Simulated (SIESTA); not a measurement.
The system is Co2NiPt2, a slab with vacuum.

```
Co Pt Ni
1.0
     2.68872    0.00000    0.00000
     0.00000    2.68872    0.00000
     0.00000    0.00000   22.33263
Co Pt Ni
2 2 1
Direct
  0.00000 0.00000 0.33583
  0.00000 0.00000 0.66417
  0.50000 0.50000 0.41815
  0.50000 0.50000 0.58185
  0.00000 0.00000 0.50000
```

Alike in all runs: program SIESTA 5.4.2; functional PBE; potentials or basis PseudoDojo 0.4 standard (PBE files); basis DZP (energy shift 0.003 Ry; two zetas on semicore shells); grid cutoff 800 Ry; energy shift 0.003 Ry; k mesh 10 × 10 × 1; occupations fermi-dirac, width 0.05 eV.

Starts and where they ended:

| start | free energy over the lowest (meV/atom) | net moment (μB) | site or absolute moments (μB) | gap |
| --- | --- | --- | --- | --- |
| collinear spin, ferromagnetic start of up to 2 μB; fixed moment 4 | 15.4 | 4.00 | Co +2.03; Pt +0.16; Ni -0.38 | - |
| collinear spin, ferromagnetic start of up to 2 μB; fixed moment 5 | 1.8 | 5.00 | Co +1.98; Pt +0.25; Ni +0.53 | - |
| collinear spin, ferromagnetic start of up to 2 μB; fixed moment 6 | 0.0 | 6.00 | Co +2.13; Pt +0.42; Ni +0.89 | - |
| collinear spin, ferromagnetic start of up to 2 μB; fixed moment 2 | 62.7 | 2.00 | Co +1.74; Pt -0.22; Ni -1.05 | - |

All polarised runs hold their moment fixed, so the table maps the energy against it. A still lower state may exist.

Caveats: the basis of atomic orbitals isn't converged, which shifts pressures, moduli and gaps; the total moment is fixed, so each spin has its own Fermi level; the moment is held away from its start (some runs).

Cost: 4 timed runs behind this (PBE single point; inputs of 5 atoms) needed 4.8 to 6.5 min of wall time each, on one thread of AMD EPYC 7R43 (Zen 3). Launch command of the longest: `siesta < Co2NiPt2.fdf > Co2NiPt2.out 2>&1`. The hosts were shared with other jobs.
